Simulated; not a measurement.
# TiSb: substituted relatives, part 3 of 3

The structure type of TiSb is kept and its elements are changed: Sb → P; Ti → Si. Wanted are volume, gap and formation energy of each.

DFT PBEsol, scalar-relativistic, plane waves, PAW. The steps go on from the part before.

## 9. The relaxation (SiSb)

The input, input.yaml:

```yaml
crystal:
  lattice:
    - [3.8335796021, 0.0, 0.0]
    - [-1.9167898011, 3.3199773229, 0.0]
    - [0.0, 0.0, 6.8849230601]
  atoms:
    - { symbol: Si, position: [0.0, 0.0, 0.0] }
    - { symbol: Si, position: [0.0, 0.0, 0.5] }
    - { symbol: Sb, position: [0.3333333333, 0.6666666667, 0.25] }
    - { symbol: Sb, position: [0.6666666667, 0.3333333333, 0.75] }
basis:
  ecutwfc: 420
kpoints:
  mp_grid: { grid: [12, 12, 6] }
hamiltonian:
  xc: pbesol
scf:
  occupations: { method: gaussian, width: 0.1 }
output:
  forces: true
  stress: true
  eigenvalues: true
relax:
  adjacent_minimum: "off"
  f_tol: 0.01
  max_steps: 60
  cell: { stress_tol: 0.1 }
```

Run with:

```console
dft run input.yaml --threads 1 --pin off --max-ram 2560MiB --backend cpu --events-out ev --progress --plain --runs-dir out
```

The program printed:

```text
Warning: RAYON_NUM_THREADS=1 ignored (pool sized by the plan → 1); use --threads N
Engine: dft, aarch64-unknown-linux-gnu
Pseudopotentials: kind: paw
Pseudopotential: Si, paw, valence charge 4, recommended cutoff 420 eV (normal), Si.paw
Pseudopotential: Sb, paw, valence charge 15, recommended cutoff 420 eV (normal), Sb.paw
Functional definition: PBEsol
  exchange = pbesol_x
  correlation = pbesol_c
Crystal: 4 atoms, lattice volume = 87.627 Å³
Basis set: ecut = 420 eV, 1703 PW (Γ), exchange–correlation on 54×54×96 points (8 copies of the dense FFT grid, shifted against one another)
Bands: 23, of which v1, the nominal top of the filled ones, is band 19 counted from 1 (18 counted from 0)
Symmetry: 24 space group operations
Space group: P63/mmc (ITA 194), of the structure as read, at distance tolerance 4.4e-5 Å
k-points: 76 of 864
Non-local potential: Si, projectors of the file, l = 0: 2, l = 1: 2, l = 2: 2
Non-local potential: Sb, projectors of the file, l = 0: 2, l = 1: 2, l = 2: 2, l = 3: 2
PAW form: soft (Blöchl's): semilocal exchange-correlation on the pseudo side does not see the compensation charge
PAW frozen core: Si, regenerated for the run's functional, and the local potential with it (the file was generated under x = pbe(κ = 0.804, μ = 0.2195149727645171), c = pbe(β = 0.06672455060314922))
PAW frozen core: Sb, regenerated for the run's functional, and the local potential with it (the file was generated under x = pbe(κ = 0.804, μ = 0.2195149727645171), c = pbe(β = 0.06672455060314922))
PAW one-centre angular grid: Si, 110 points (default); XC on 64 Gauss nodes
PAW one-centre angular grid: Sb, 590 points (default); XC on 64 Gauss nodes
Initial density: superposition of atomic densities (neutral atoms: chi_scale 0, normalization atom), corrected by the library's trained network
Initial wavefunctions: pseudopotential atomic-orbital guess
Functional: x = pbesol(κ = 0.804, μ = 0.12345679012345678), c = pbesol(β = 0.046)
SCF iter   1: F=—  HF=-14058.096424 eV  |F-HF|=—  |Δ(HF+E_count)|=         —  Δρ=3.43e-3  dr2=1.20e-2  ethr=1.77e-3  ⟨swp⟩=6.4  Hψ=8751  notcnv=0
preconditioner: auto → Kerker (q_TF=auto, 2.374 Å⁻¹)  [metal: Δε(μ)=0.036 eV  Ē_g=7.498 eV  σ=0.100 eV  W_gap=0.19  n_scr=22 (ndim 8)  ℏωp=16.8 eV  f_vac=0.000  D(μ)=1.70/eV (n_scr^D=4)]
SCF iter   2: F=—  HF=-14058.092817 eV  |F-HF|=—  |Δ(HF+E_count)|=   3.61e-3  Δρ=2.04e-3  dr2=3.76e-3  ethr=3.17e-5  ⟨swp⟩=1.8  Hψ=2521  notcnv=0  defer=1
SCF iter   3: F=—  HF=-14058.091970 eV  |F-HF|=—  |Δ(HF+E_count)|=   8.47e-4  Δρ=5.62e-4  dr2=1.75e-4  ethr=9.90e-6  ⟨swp⟩=2.0  Hψ=3166  notcnv=0  defer=1
SCF iter   4: F=—  HF=-14058.091872 eV  |F-HF|=—  |Δ(HF+E_count)|=   9.76e-5  Δρ=2.70e-4  dr2=4.51e-5  ethr=4.61e-7  ⟨swp⟩=2.2  Hψ=2896  notcnv=0  defer=1
SCF iter   5: F=—  HF=-14058.091855 eV  |F-HF|=—  |Δ(HF+E_count)|=   1.72e-5  Δρ=1.26e-4  dr2=9.71e-6  ethr=1.19e-7  ⟨swp⟩=2.0  Hψ=3181  notcnv=0  defer=1
SCF iter   6: F=—  HF=-14058.091850 eV  |F-HF|=—  |Δ(HF+E_count)|=   5.25e-6  Δρ=4.83e-5  dr2=1.59e-6  ethr=2.55e-8  ⟨swp⟩=2.1  Hψ=2821  notcnv=0  defer=1
SCF iter   7: F=-14058.091849 eV  HF=-14058.091849 eV  |F-HF|=7.56e-8  |Δ(HF+E_count)|=   8.91e-7  Δρ=1.07e-5  dr2=6.60e-8  ethr=2.63e-10  ⟨swp⟩=4.5  Hψ=7827  notcnv=0
SCF 1 converged in 7 iterations: F = -14058.091849 eV  dr2 = 6.60e-8
relax step   1: F+E_penalty+E_count = -14058.09184872 eV  Δ(F+E_penalty+E_count) = +0.000e0 eV  max|allowed force component| = 2.544e-17 eV/Å  Δτ_max = 0.0000 Å  P = -0.093 GPa  Ω = 87.627 Å³  (7 SCF iters, dr2 threshold 1.00e-7 eV, accepted)
Crystal: 4 atoms, lattice volume = 87.665 Å³
Basis set: ecut = 420 eV, 1727 PW (Γ), exchange–correlation on 54×54×96 points (8 copies of the dense FFT grid, shifted against one another)
Initial density: handed on by an earlier stage of this run
Initial wavefunctions: those handed on with the density
iter 1 solved again at ethr=2.93e-6 eV; its pass at ethr=3.10e-3 eV (dr2=1.12e-3 eV) is discarded
SCF iter   1: F=—  HF=-14058.087588 eV  |F-HF|=—  |Δ(HF+E_count)|=         —  Δρ=1.27e-3  dr2=1.09e-3  ethr=2.93e-6  ⟨swp⟩=2.1  Hψ=11921  notcnv=0
preconditioner: auto → Kerker (q_TF=auto, 2.373 Å⁻¹)  [metal: Δε(μ)=0.043 eV  Ē_g=7.500 eV  σ=0.100 eV  W_gap=0.23  n_scr=22 (ndim 8)  ℏωp=16.8 eV  f_vac=0.000  D(μ)=1.44/eV (n_scr^D=2)]
SCF iter   2: F=—  HF=-14058.087546 eV  |F-HF|=—  |Δ(HF+E_count)|=   4.19e-5  Δρ=8.13e-4  dr2=4.82e-4  ethr=2.88e-6  ⟨swp⟩=1.0  Hψ=1748  notcnv=0
SCF iter   3: F=—  HF=-14058.087498 eV  |F-HF|=—  |Δ(HF+E_count)|=   4.81e-5  Δρ=8.13e-5  dr2=8.84e-6  ethr=1.27e-6  ⟨swp⟩=1.0  Hψ=1751  notcnv=0
SCF iter   4: F=—  HF=-14058.087487 eV  |F-HF|=—  |Δ(HF+E_count)|=   1.05e-5  Δρ=2.22e-5  dr2=5.35e-7  ethr=2.33e-8  ⟨swp⟩=2.0  Hψ=2433  notcnv=0
SCF iter   5: F=-14058.087488 eV  HF=-14058.087488 eV  |F-HF|=9.18e-9  |Δ(HF+E_count)|=   1.53e-7  Δρ=5.24e-6  dr2=2.16e-8  ethr=1.05e-9  ⟨swp⟩=6.1  Hψ=7417  notcnv=0
SCF 2 converged in 5 iterations: F = -14058.087488 eV  dr2 = 2.16e-8
relax step   2: F+E_penalty+E_count = -14058.08748758 eV  Δ(F+E_penalty+E_count) = +4.361e-3 eV  max|allowed force component| = 1.122e-16 eV/Å  Δτ_max = 0.0000 Å  P = +0.219 GPa  Ω = 87.665 Å³  energy of the carried Pulay correction = -1.191e-5 eV  (5 SCF iters, dr2 threshold 4.00e-7 eV, rejected (line search))
Crystal: 4 atoms, lattice volume = 87.747 Å³
iter 1 solved again at ethr=1.12e-6 eV; its pass at ethr=3.10e-3 eV (dr2=4.24e-4 eV) is discarded
SCF iter   1: F=—  HF=-14058.098106 eV  |F-HF|=—  |Δ(HF+E_count)|=         —  Δρ=7.68e-4  dr2=4.19e-4  ethr=1.12e-6  ⟨swp⟩=2.1  Hψ=11852  notcnv=0
preconditioner: auto → Kerker (q_TF=auto, 2.373 Å⁻¹)  [metal: Δε(μ)=0.044 eV  Ē_g=7.491 eV  σ=0.100 eV  W_gap=0.24  n_scr=22 (ndim 8)  ℏωp=16.8 eV  f_vac=0.000  D(μ)=1.57/eV (n_scr^D=2)]
SCF iter   2: F=—  HF=-14058.098086 eV  |F-HF|=—  |Δ(HF+E_count)|=   2.03e-5  Δρ=4.94e-4  dr2=1.88e-4  ethr=1.10e-6  ⟨swp⟩=1.0  Hψ=1748  notcnv=0
SCF iter   3: F=—  HF=-14058.098063 eV  |F-HF|=—  |Δ(HF+E_count)|=   2.27e-5  Δρ=5.26e-5  dr2=3.33e-6  ethr=4.94e-7  ⟨swp⟩=1.0  Hψ=1751  notcnv=0
SCF iter   4: F=—  HF=-14058.098056 eV  |F-HF|=—  |Δ(HF+E_count)|=   6.73e-6  Δρ=1.19e-5  dr2=1.37e-7  ethr=8.76e-9  ⟨swp⟩=2.0  Hψ=2412  notcnv=0
SCF iter   5: F=—  HF=-14058.098057 eV  |F-HF|=—  |Δ(HF+E_count)|=   6.15e-8  Δρ=2.18e-6  dr2=2.97e-9  ethr=3.60e-10  ⟨swp⟩=2.4  Hψ=2568  notcnv=0
SCF iter   6: F=—  HF=-14058.098057 eV  |F-HF|=—  |Δ(HF+E_count)|=   1.66e-9  Δρ=6.41e-7  dr2=2.67e-10  ethr=1.00e-12  ⟨swp⟩=5.7  Hψ=7347  notcnv=0
SCF iter   7: F=-14058.098057 eV  HF=-14058.098057 eV  |F-HF|=1.09e-11  |Δ(HF+E_count)|=  7.46e-11  Δρ=1.39e-7  dr2=1.26e-11  ethr=1.00e-12  ⟨swp⟩=5.0  Hψ=6133  notcnv=0
SCF 3 converged in 7 iterations: F = -14058.098057 eV  dr2 = 1.26e-11
relax step   3: F+E_penalty+E_count = -14058.09805655 eV  Δ(F+E_penalty+E_count) = -6.208e-3 eV  max|allowed force component| = 7.055e-17 eV/Å  Δτ_max = 0.0000 Å  P = -0.057 GPa  Ω = 87.747 Å³  energy of the carried Pulay correction = -2.841e-5 eV  (7 SCF iters, accepted)
Crystal: 4 atoms, lattice volume = 87.677 Å³
iter 1 solved again at ethr=1.20e-8 eV; its pass at ethr=3.10e-3 eV (dr2=4.57e-6 eV) is discarded
SCF iter   1: F=—  HF=-14058.098139 eV  |F-HF|=—  |Δ(HF+E_count)|=         —  Δρ=6.54e-5  dr2=3.77e-6  ethr=1.20e-8  ⟨swp⟩=3.0  Hψ=10708  notcnv=0
preconditioner: auto → Kerker (q_TF=auto, 2.373 Å⁻¹)  [metal: Δε(μ)=0.048 eV  Ē_g=7.496 eV  σ=0.100 eV  W_gap=0.26  n_scr=22 (ndim 8)  ℏωp=16.8 eV  f_vac=0.000  D(μ)=1.54/eV (n_scr^D=2)]
SCF iter   2: F=—  HF=-14058.098133 eV  |F-HF|=—  |Δ(HF+E_count)|=   6.94e-6  Δρ=4.25e-5  dr2=1.70e-6  ethr=9.91e-9  ⟨swp⟩=1.0  Hψ=1748  notcnv=0
SCF iter   3: F=-14058.098132 eV  HF=-14058.098132 eV  |F-HF|=1.81e-9  |Δ(HF+E_count)|=   2.77e-7  Δρ=5.96e-6  dr2=4.96e-8  ethr=1.96e-10  ⟨swp⟩=5.2  Hψ=8813  notcnv=0
SCF 4 converged in 3 iterations: F = -14058.098132 eV  dr2 = 4.96e-8
relax step   4: F+E_penalty+E_count = -14058.09813227 eV  Δ(F+E_penalty+E_count) = -7.572e-5 eV  max|allowed force component| = 1.203e-16 eV/Å  Δτ_max = 0.0000 Å  P = +0.017 GPa  Ω = 87.677 Å³  energy of the carried Pulay correction = -1.286e-5 eV  (3 SCF iters, dr2 threshold 7.44e-8 eV, accepted)
Initial wavefunctions: pseudopotential atomic-orbital guess (no wavefunctions were taken with the density)
iter 1 solved again at ethr=3.06e-7 eV; its pass at ethr=3.10e-3 eV (dr2=1.16e-4 eV) is discarded
SCF iter   1: F=—  HF=-14058.098153 eV  |F-HF|=—  |Δ(HF+E_count)|=         —  Δρ=1.42e-5  dr2=6.92e-8  ethr=3.06e-7  ⟨swp⟩=3.0  Hψ=13127  notcnv=0
eigensolver tolerance schedule: the retry pair's looser diagonalisation over-reported the residual by 1679.26 of it (diagonalisation noise at 0.20 of the residual, at the tolerance the schedule requests for it); recorded, not acted on — ethr = c·dr2/N_el stays at c = 1.0e-1
preconditioner: auto → Kerker (q_TF=auto, 2.373 Å⁻¹)  [metal: Δε(μ)=0.049 eV  Ē_g=7.496 eV  σ=0.100 eV  W_gap=0.27  n_scr=22 (ndim 8)  ℏωp=16.8 eV  f_vac=0.000  D(μ)=1.54/eV (n_scr^D=2)]
SCF iter   2: F=—  HF=-14058.098148 eV  |F-HF|=—  |Δ(HF+E_count)|=   4.62e-6  Δρ=7.91e-6  dr2=3.31e-8  ethr=1.82e-10  ⟨swp⟩=2.9  Hψ=3448  notcnv=0
SCF iter   3: F=—  HF=-14058.098148 eV  |F-HF|=—  |Δ(HF+E_count)|=   1.67e-8  Δρ=1.89e-6  dr2=4.40e-9  ethr=8.71e-11  ⟨swp⟩=2.4  Hψ=2434  notcnv=0
SCF iter   4: F=—  HF=-14058.098148 eV  |F-HF|=—  |Δ(HF+E_count)|=  3.06e-10  Δρ=9.66e-7  dr2=4.74e-10  ethr=1.16e-11  ⟨swp⟩=2.4  Hψ=2827  notcnv=0
SCF iter   5: F=-14058.098148 eV  HF=-14058.098148 eV  |F-HF|=0.00e0  |Δ(HF+E_count)|=  1.93e-10  Δρ=1.60e-7  dr2=1.18e-11  ethr=1.00e-12  ⟨swp⟩=5.6  Hψ=6816  notcnv=0
SCF 5 converged in 5 iterations: F = -14058.098148 eV  dr2 = 1.18e-11
relax step   5: F+E_penalty+E_count = -14058.09814842 eV  Δ(F+E_penalty+E_count) = -1.615e-5 eV  max|allowed force component| = 9.368e-17 eV/Å  Δτ_max = 0.0000 Å  P = +0.017 GPa  Ω = 87.677 Å³  stress off target by 2.24e-2 GPa  SCF on the basis re-selected at this cell (its energy is not comparable with the rows above)  (5 SCF iters)
basis re-selected at this cell: Δ(F+E_penalty+E_count) = -1.615e-5 eV, ΔP = +0.000 GPa vs the last step (what re-selecting the basis moved, of the pressure what is left beyond the Pulay correction that the steps carried, after the strain that the cell walked since its last selection, with what the two solves' SCF thresholds leave and, on support functions, any second-order correction that the steps lacked; it is no measure of the basis error at this ecutwfc). This SCF's stress stands 2.24e-2 GPa from its target on what of the cell is left free (relax.cell.stress_tol is 1.00e-1 GPa) and its largest allowed force component is 9.37e-17 eV/Å (relax.f_tol is 1.00e-2 eV/Å): within both
SCF converged after 5 iterations
Free energy (F): -14058.098148 eV
Harris-Foulkes:  -14058.098148 eV  (|F-HF|=0.00e0)
Internal energy: -14058.090429 eV  (E = F + TS)
E sigma→0 (E₀):  -14058.094289 eV
Entropy (-TS):   -0.007720 eV (-1.930 meV/atom)
Fermi energy:    10.309688 eV
--- Per-component energies (eV) ---
  E_band       = -284.842834
  E_kinetic    = 495.441448
  E_local      = -3272.290680  (includes V_loc(G=0)·N_el)
  E_nonlocal   = 781.585851
  E_hartree    = 1497.150871
  E_xc         = -385.472864
  E_vxc        = -288.385392  (∫ρ·V_xc dr)
  E_paw        = -9997.934056  (= ΣΔE_a)
  E_vpaw       = -995.495869  (= ΣTr[D̂ρ^β])
  E_aug_tail   = 0.000011  (compensation charges beyond the density's cutoff)
  E_ewald      = -3177.297846
  E_core_change = 0.726835  (= ΣΔE_core)
  E_smearing   = -0.007720  (= −TS)
  E_closure    = 0.000000  (closes the sum)
  Σ components = -14058.098148   (vs F -14058.098148, Δ=0.00e0)
--- Forces (eV/Å), atoms counted from 1 ---
  atom   1  Si     0.00000000    -0.00000000    -0.00000000
  atom   2  Si     0.00000000    -0.00000000     0.00000000
  atom   3  Sb     0.00000000    -0.00000000     0.00000000
  atom   4  Sb    -0.00000000     0.00000000    -0.00000000
  max |Σ_I F_I| component: 3.24e-17 eV/Å
--- Stress (GPa, compression-positive) ---
        0.014484      -0.000000      -0.000000
       -0.000000       0.014484      -0.000000
       -0.000000      -0.000000       0.022431
  P = ⅓ Tr σ = 0.0171 GPa (0.171 kbar)
--- Band table (eV; the first three rows and the last of 76) ---
  k-point 0: bands = ["-18.6699", "-18.6699", "-18.6689", "-18.6689", "-18.6586", "-18.6586", "-18.6535", "-18.6522", "-18.6522", "-18.6491", "-2.8643", "-0.2976", "1.0584", "8.8280", "8.9264", "9.4400", "9.4400", "10.4734", "10.4734", "11.9355", "11.9355", "12.3484", "13.6315"]
  k-point 1: bands = ["-18.6700", "-18.6700", "-18.6691", "-18.6691", "-18.6580", "-18.6580", "-18.6532", "-18.6526", "-18.6526", "-18.6494", "-2.7771", "-0.7890", "1.7156", "7.4140", "9.4932", "9.4932", "9.9696", "10.3796", "10.3796", "12.0261", "12.0261", "12.1322", "13.9411"]
  k-point 2: bands = ["-18.6700", "-18.6700", "-18.6694", "-18.6694", "-18.6567", "-18.6567", "-18.6536", "-18.6536", "-18.6524", "-18.6502", "-2.5163", "-1.4952", "2.9153", "5.8397", "9.6467", "9.6467", "10.1493", "10.1493", "10.6551", "11.6783", "12.2947", "12.2947", "13.3091"]
  k-point 75: bands = ["-18.6629", "-18.6629", "-18.6625", "-18.6625", "-18.6611", "-18.6611", "-18.6581", "-18.6581", "-18.6392", "-18.6392", "0.9212", "0.9212", "2.1497", "2.1497", "4.8162", "4.8162", "8.4130", "8.4130", "9.3258", "9.3258", "10.7993", "10.7993", "16.5187"]
--- Relaxed structure (4 steps of the walk, 3 accepted, 1 SCFs on fresh bases) ---
  F+E_penalty+E_count = -14058.09814842 eV   max|allowed force component| = 9.368e-17 eV/Å   (the final SCF, on the basis selected at the relaxed cell)
  cell:  # Å, volume = 87.6774 Å³
    - [3.858575147841124, 2.9055688297471548e-11, -4.1337736198989157e-19]
    - [-1.929287573945725, 3.341624100427181, 2.0668868099764098e-19]
    - [-7.424056958426943e-19, -1.592179667247075e-33, 6.799910295952687]
  atoms:
    - { symbol: Si, position: [-1.0345965813913066e-35, 1.2538692053944707e-35, -1.448908652612274e-70] }
    - { symbol: Si, position: [0.0, 4.68312594769563e-36, 0.5] }
    - { symbol: Sb, position: [0.3333333333333333, 0.6666666666666667, 0.25] }
    - { symbol: Sb, position: [0.6666666666666667, 0.33333333333333337, 0.7500000000000001] }
```

It took 44 s on 1 thread of Arm Neoverse V1, shared host; peak memory 0.43 GiB.

Relaxation path:

| step | E - E(step 1) (eV/cell) | largest force component (eV/Å) | pressure (GPa) | volume (Å³) |
| --- | --- | --- | --- | --- |
| 1 | 0.0000 | 0.0000 | -0.09 | 87.63 |
| 2 | 0.0044 | 0.0000 | 0.22 | 87.67 |
| 3 | -0.0062 | 0.0000 | -0.06 | 87.75 |
| 4 | -0.0063 | 0.0000 | 0.02 | 87.68 |
| 5 | -0.0063 | 0.0000 | 0.02 | 87.68 |

Step 1 is the start. Step 5 repeats the geometry before it on a plane-wave basis chosen anew for that cell, so its energy need not be comparable with the rows above. Step 2 was tried and not accepted.

|  | before | after | change |
| --- | --- | --- | --- |
| a (Å) | 3.834 | 3.859 | +0.7 % |
| b (Å) | 3.834 | 3.859 | +0.7 % |
| c (Å) | 6.885 | 6.800 | -1.2 % |
| volume (Å³/atom) | 21.91 | 21.92 | +0.1 % |
| shortest distance (Å) | 2.804 | 2.802 | -0.1 % |
| space group (0.01 Å) | P6_3/mmc | P6_3/mmc | same |

The run keeps the 24 symmetry operations of the start, so it could not have lowered the symmetry.

## 10. The crystals compared

Lengths are those of the vectors of the cell that was run:

| swap | formula | volume (Å³/atom) | a (Å) | b (Å) | c (Å) | gap (eV) | space group | ΔH_f (eV/atom) |
| --- | --- | --- | --- | --- | --- | --- | --- | --- |
| none | TiSb | 21.30 | 3.987 | 3.987 | 6.191 | metal | P6_3/mmc (194) | -0.513 |
| Sb → P | TiP | 15.33 | 3.444 | 3.444 | 5.971 | metal | P6_3/mmc (194) | -1.223 |
| Ti → Si | SiSb | 21.92 | 3.859 | 3.859 | 6.800 | metal | P6_3/mmc (194) | 0.264 |

Lengths are those of the computed cell. ΔH_f is taken against the elements in their standard states, computed with the same functional; temperature and zero-point motion are left out.

## 11. What came out

The summary covers parts 1 to 3.

```
      quantity                                                value
  Sb → P (TiP)  15.33 Å³/atom, gap none (metal), ΔH_f -1.22 eV/atom
Ti → Si (SiSb)  21.92 Å³/atom, gap none (metal), ΔH_f +0.26 eV/atom
```

What this shows: Per atom and against the relaxed parent, SiSb is the largest of the new crystals (+2.9 %) and TiP the smallest (-28.0 %). All of them are metals at this level. TiP has the lowest formation energy in this structure (-1.22 eV/atom). SiSb lies above the elements, so it would not form from them in this structure. A negative value alone does not show stability: other structures and competing compounds were not computed. Spin-orbit coupling is left out for Sb.
